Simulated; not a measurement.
# ZnSe: energy over the lattice constants a and c, part 2 of 2

How does the energy of ZnSe (P4/nmm, No. 129; 4 atoms in the cell) change over two coordinates at once? A grid of runs gives the map.

DFT LDA, scalar-relativistic, plane waves, PAW.

## 6. Grid point (3.704 Å, 5.572 Å)

Contents of input.yaml:

```yaml
crystal:
  lattice:
    - [3.704, 0.0, 0.0]
    - [0.0, 3.704, 0.0]
    - [0.0, 0.0, 5.5718]
  atoms:
    - { symbol: Zn, position: [0.0, 0.0, 0.0] }
    - { symbol: Zn, position: [0.5, 0.5, 0.0] }
    - { symbol: Se, position: [0.0, 0.5, 0.2796655406] }
    - { symbol: Se, position: [0.5, 0.0, 0.7203344594] }
basis:
  ecutwfc: 520.0
kpoints:
  mp_grid: { grid: [8, 8, 6] }
hamiltonian:
  xc: lda
scf:
  occupations: { method: gaussian, width: 0.05 }
output:
  forces: true
  stress: true
  eigenvalues: true
```

Command:

```bash
$ dft run input.yaml --threads 1 --pin off --max-ram 2048MiB --backend cpu --events-out ev --progress --plain --runs-dir out
```

Output, shortened:

```text
[...]
SCF converged after 7 iterations
Free energy (F): -17260.698069 eV
[...]
E sigma→0 (E₀):  -17260.698069 eV
Fermi energy:    10.034855 eV
[...]
--- Forces (eV/Å), atoms counted from 1 ---
  atom   1  Zn     0.00000000     0.00000000     0.00000000
  atom   2  Zn     0.00000000     0.00000000    -0.00000000
  atom   3  Se     0.00000000     0.00000000     0.39709207
  atom   4  Se     0.00000000     0.00000000    -0.39709207
[...]
--- Stress (GPa, compression-positive) ---
       10.450033       0.000000       0.000000
        0.000000      10.450033       0.000000
        0.000000       0.000000       3.361352
  P = ⅓ Tr σ = 8.0871 GPa (80.871 kbar)
--- Band table (eV; the first three rows and the last of 60) ---
[...]
```

It took 10 s on 1 thread of Intel Xeon Platinum 8259CL at 2.50GHz (Skylake/Cascade Lake), shared host; peak memory 0.5 GiB.

Energy on the map's scale: 74 meV/atom.

## 7. The run at (3.983 Å, 5.572 Å)

Edit input.yaml of step 6 so:

```diff
@@ -2,4 +2,4 @@
   lattice:
-    - [3.704, 0.0, 0.0]
-    - [0.0, 3.704, 0.0]
+    - [3.9827722569, 0.0, 0.0]
+    - [0.0, 3.9827722569, 0.0]
     - [0.0, 0.0, 5.5718]
@@ -22 +22,5 @@
   eigenvalues: true
+  write_density: true
+  write_potential: true
+  elf: true
+  volumetric_format: npy
```

Command:

```bash
$ dft run input.yaml --threads 1 --pin off --max-ram 2048MiB --backend cpu --events-out ev --progress --plain --runs-dir out
```

Output, shortened:

```text
[...]
SCF converged after 7 iterations
Free energy (F): -17260.914982 eV
[...]
E sigma→0 (E₀):  -17260.914982 eV
Fermi energy:    7.661031 eV
[...]
--- Forces (eV/Å), atoms counted from 1 ---
  atom   1  Zn     0.00000000     0.00000000     0.00000000
  atom   2  Zn    -0.00000000     0.00000000    -0.00000000
  atom   3  Se     0.00000000     0.00000000    -0.78784426
  atom   4  Se    -0.00000000     0.00000000     0.78784426
[...]
--- Stress (GPa, compression-positive) ---
       -2.920889       0.000000      -0.000000
        0.000000      -2.920889       0.000000
       -0.000000       0.000000      -5.103766
  P = ⅓ Tr σ = -3.6485 GPa (-36.485 kbar)
--- Band table (eV; the first three rows and the last of 60) ---
[...]
```

Wall time 14 s (1 thread of Intel Xeon Platinum 8259CL at 2.50GHz (Skylake/Cascade Lake), shared host); peak memory 0.51 GiB.

Density in a lattice plane of the grid's cell (edges 3.98 and 5.57 Å, at 0.000 of the third edge), which holds Zn and Se.

Values in e/Å³, 12 rows by 8 columns:
```
 6.62  1.47  0.36  0.37  0.41  0.37  0.36  1.47
 0.44  0.34  0.45  1.14  2.94  1.14  0.45  0.34
 0.12  0.18  0.56  6.03 35.19  6.03  0.56  0.18
 0.05  0.11  0.46  4.15 21.46  4.15  0.46  0.11
 0.03  0.06  0.22  0.73  1.47  0.73  0.22  0.06
 0.01  0.03  0.07  0.17  0.24  0.17  0.07  0.03
 0.03  0.03  0.03  0.04  0.05  0.04  0.03  0.03
 0.05  0.04  0.03  0.02  0.02  0.02  0.03  0.04
 0.12  0.08  0.04  0.02  0.02  0.02  0.04  0.08
 0.44  0.26  0.09  0.04  0.03  0.04  0.09  0.26
 6.62  1.46  0.21  0.08  0.05  0.08  0.21  1.46
45.88  5.47  0.36  0.15  0.10  0.15  0.36  5.47
```
Columns run along the first of these edges and rows up along the second, over one cell in 8 and 12 even steps from the bottom left corner. Atoms in the plane (fractional): Zn at (0.00, 0.00), Se at (0.50, 0.72).

ELF in the same plane.

Ten even steps from '0' (0.00) to '9' (0.86):
```
000123455555432100
001235677777653210
222357887778875322
122578875457887522
123689862126898632
113689863136898631
013689986668998631
002579999999997520
001358999999985310
000125789998752100
000001356665310000
000000011211000000
000000000000000000
110000000000000001
111110000000001111
111111000000011111
222211100000111222
001221110001112210
000122211111222100
000122233333222100
```
Columns run along the first of these edges and rows up along the second, over one cell in 18 and 20 even steps from the bottom left corner. Atoms in the plane (fractional): Zn at (0.00, 0.00), Se at (0.50, 0.72).

Both are smooth fields of the valence electrons: close to the nuclei they are not physical.

Outside the cores ELF peaks at 0.86 beside Se, off the lines to its neighbours, 0.8 Å from Se.

On the map this point reads 20 meV/atom.

## 8. Point (4.122 Å, 5.256 Å)

Edit input.yaml of step 7 so:

```diff
@@ -2,5 +2,5 @@
   lattice:
-    - [3.9827722569, 0.0, 0.0]
-    - [0.0, 3.9827722569, 0.0]
-    - [0.0, 0.0, 5.5718]
+    - [4.1222, 0.0, 0.0]
+    - [0.0, 4.1222, 0.0]
+    - [0.0, 0.0, 5.2564395555]
   atoms:
@@ -22,5 +22 @@
   eigenvalues: true
-  write_density: true
-  write_potential: true
-  elf: true
-  volumetric_format: npy
```

Command:

```bash
$ dft run input.yaml --threads 1 --pin off --max-ram 2048MiB --backend cpu --events-out ev --progress --plain --runs-dir out
```

Output, shortened:

```text
Warning: RAYON_NUM_THREADS=1 ignored (pool sized by the plan → 1); use --threads N
[...]
[... 4 set-up lines as earlier in the session ...]
[...]
Crystal: 4 atoms, lattice volume = 89.320 Å³
Basis set: ecut = 520 eV, 2403 PW (Γ)
Bands: 34, of which v1, the nominal top of the filled ones, is band 28 counted from 1 (27 counted from 0)
[... 1 set-up line as earlier in the session ...]
Space group: P4/nmm (ITA 129), of the structure as read, at distance tolerance 4.5e-5 Å
k-points: 60 of 384
[...]
SCF iter   1: F=—  HF=-17260.903754 eV  |F-HF|=—  |Δ(HF+E_count)|=         —  Δρ=4.56e-3  dr2=1.09e-2  ethr=1.77e-3  ⟨swp⟩=6.2  Hψ=8774  notcnv=0
[...]
SCF iter   8: F=-17260.900052 eV  HF=-17260.900052 eV  |F-HF|=4.95e-9  |Δ(HF+E_count)|=   3.02e-8  Δρ=2.95e-6  dr2=7.66e-9  ethr=1.79e-10  ⟨swp⟩=6.9  Hψ=8340  notcnv=0
[...]
SCF converged after 8 iterations
Free energy (F): -17260.900052 eV
[...]
E sigma→0 (E₀):  -17260.900052 eV
Fermi energy:    7.407125 eV
[...]
--- Forces (eV/Å), atoms counted from 1 ---
  atom   1  Zn     0.00000000     0.00000000     0.00000000
  atom   2  Zn    -0.00000000     0.00000000     0.00000000
  atom   3  Se     0.00000000     0.00000000    -0.51989464
  atom   4  Se    -0.00000000     0.00000000     0.51989464
[...]
--- Stress (GPa, compression-positive) ---
       -4.878073       0.000000      -0.000000
        0.000000      -4.878073       0.000000
       -0.000000       0.000000      -3.451610
  P = ⅓ Tr σ = -4.4026 GPa (-44.026 kbar)
--- Band table (eV; the first three rows and the last of 60) ---
[...]
```

It took 12 s on 1 thread of Intel Xeon Platinum 8259CL at 2.50GHz (Skylake/Cascade Lake), shared host; peak memory 0.53 GiB.

That is 24 meV/atom from the zero.

## 9. The run at (4.122 Å, 5.572 Å)

Edit input.yaml of step 8 so:

```diff
@@ -4,3 +4,3 @@
     - [0.0, 4.1222, 0.0]
-    - [0.0, 0.0, 5.2564395555]
+    - [0.0, 0.0, 5.5718]
   atoms:
```

Command:

```bash
$ dft run input.yaml --threads 1 --pin off --max-ram 2048MiB --backend cpu --events-out ev --progress --plain --runs-dir out
```

Output, shortened:

```text
Warning: RAYON_NUM_THREADS=1 ignored (pool sized by the plan → 1); use --threads N
[...]
[... 4 set-up lines as earlier in the session ...]
[...]
Crystal: 4 atoms, lattice volume = 94.679 Å³
Basis set: ecut = 520 eV, 2541 PW (Γ)
Bands: 34, of which v1, the nominal top of the filled ones, is band 28 counted from 1 (27 counted from 0)
[... 2 set-up lines as earlier in the session ...]
k-points: 60 of 384
[...]
SCF iter   1: F=—  HF=-17260.722991 eV  |F-HF|=—  |Δ(HF+E_count)|=         —  Δρ=4.61e-3  dr2=1.16e-2  ethr=1.77e-3  ⟨swp⟩=6.1  Hψ=8665  notcnv=0
[...]
SCF iter   8: F=-17260.719258 eV  HF=-17260.719258 eV  |F-HF|=7.48e-9  |Δ(HF+E_count)|=   3.48e-9  Δρ=2.68e-6  dr2=1.03e-8  ethr=1.79e-10  ⟨swp⟩=6.8  Hψ=8307  notcnv=0
[...]
SCF converged after 8 iterations
Free energy (F): -17260.719258 eV
[...]
E sigma→0 (E₀):  -17260.719258 eV
Fermi energy:    6.660294 eV
[...]
--- Forces (eV/Å), atoms counted from 1 ---
  atom   1  Zn     0.00000000     0.00000000    -0.00000000
  atom   2  Zn     0.00000000     0.00000000     0.00000000
  atom   3  Se     0.00000000     0.00000000    -1.17711894
  atom   4  Se     0.00000000     0.00000000     1.17711894
[...]
--- Stress (GPa, compression-positive) ---
       -6.782228       0.000000       0.000000
        0.000000      -6.782228       0.000000
        0.000000       0.000000      -7.287358
  P = ⅓ Tr σ = -6.9506 GPa (-69.506 kbar)
--- Band table (eV; the first three rows and the last of 60) ---
[...]
```

Wall time 13 s (1 thread of Intel Xeon Platinum 8259CL at 2.50GHz (Skylake/Cascade Lake), shared host); peak memory 0.53 GiB.

That is 69 meV/atom from the zero.

## 10. Point (3.843 Å, 5.572 Å)

Edit input.yaml of step 9 so:

```diff
@@ -2,4 +2,4 @@
   lattice:
-    - [4.1222, 0.0, 0.0]
-    - [0.0, 4.1222, 0.0]
+    - [3.8434, 0.0, 0.0]
+    - [0.0, 3.8434, 0.0]
     - [0.0, 0.0, 5.5718]
```

Command:

```bash
$ dft run input.yaml --threads 1 --pin off --max-ram 2048MiB --backend cpu --events-out ev --progress --plain --runs-dir out
```

Output, shortened:

```text
[...]
SCF converged after 7 iterations
Free energy (F): -17260.927741 eV
[...]
E sigma→0 (E₀):  -17260.927741 eV
Fermi energy:    8.779781 eV
[...]
--- Forces (eV/Å), atoms counted from 1 ---
  atom   1  Zn     0.00000000     0.00000000     0.00000000
  atom   2  Zn     0.00000000     0.00000000     0.00000000
  atom   3  Se    -0.00000000     0.00000000    -0.27330498
  atom   4  Se     0.00000000     0.00000000     0.27330498
[...]
--- Stress (GPa, compression-positive) ---
        2.606032       0.000000       0.000000
        0.000000       2.606032       0.000000
        0.000000       0.000000      -1.710491
  P = ⅓ Tr σ = 1.1672 GPa (11.672 kbar)
--- Band table (eV; the first three rows and the last of 60) ---
[...]
```

It took 11 s on 1 thread of Intel Xeon Platinum 8259CL at 2.50GHz (Skylake/Cascade Lake), shared host; peak memory 0.51 GiB.

On the map this point reads 17 meV/atom.

## 11. All points together

25 points were computed. Energies in meV/atom, from the relaxed crystal:

| lattice constant c (Å) ↓, lattice constant a (and b) (Å) → | 3.704 | 3.843 | 3.983 | 4.122 | 4.262 |
| --- | --- | --- | --- | --- | --- |
| 5.887 | 79 | 52 | 78 | 145 | 241 |
| 5.572 | 74 | 17 | 20 | 69 | 153 |
| 5.256 | 127 | 29 | 0 | 24 | 88 |
| 4.941 | 246 | 94 | 22 | 13 | 51 |
| 4.626 | 439 | 218 | 91 | 39 | 44 |

On the same grid, largest force on an atom (eV/Å):

```tsv
lattice constant c (Å) ↓, lattice constant a (and b) (Å) →	3.704	3.843	3.983	4.122	4.262
5.887	0.62	1.12	1.50	1.77	1.96
5.572	0.40	0.27	0.79	1.18	1.46
5.256	1.56	0.68	0.00	0.52	0.92
4.941	2.84	1.73	0.86	0.18	0.34
4.626	4.20	2.82	1.74	0.90	0.25
```

On the same grid, pressure (GPa):

| lattice constant c (Å) ↓, lattice constant a (and b) (Å) → | 3.704 | 3.843 | 3.983 | 4.122 | 4.262 |
| --- | --- | --- | --- | --- | --- |
| 5.887 | 2.7 | −2.7 | −6.4 | −8.8 | −10.3 |
| 5.572 | 8.1 | 1.2 | −3.6 | −7.0 | −9.2 |
| 5.256 | 15.2 | 6.3 | 0.0 | −4.4 | −7.4 |
| 4.941 | 24.4 | 13.0 | 4.9 | −1.0 | −5.1 |
| 4.626 | 36.4 | 21.8 | 11.2 | 3.6 | −1.9 |

## 12. Results

The summary covers parts 1 to 2.

| quantity | value |
| --- | --- |
| lowest point | (3.983 Å, 5.256 Å), 0 meV/atom |
| highest computed point | (3.704 Å, 4.626 Å), 439 meV/atom above the lowest |
| largest force on an atom (eV/Å) | 0.00 at (3.983 Å, 5.256 Å) to 4.20 at (3.704 Å, 4.626 Å); 0.00 at the lowest point |
| pressure (GPa) | −10.3 at (4.262 Å, 5.887 Å) to 36.4 at (3.704 Å, 4.626 Å); 0.0 at the lowest point |
| time for all points | 4.9 min on 1 thread, shared host |

The lowest computed point is at (3.983 Å, 5.256 Å), which is the relaxed crystal itself. No other kind of well shows on this grid. The highest computed point, (3.704 Å, 4.626 Å), lies 439 meV/atom above the lowest. Round the minimum the valley is strongly tilted: raising lattice constant a (and b) shifts the best value of lattice constant c downwards (coupling k₁₂/√(k₁₁k₂₂) about 0.7).
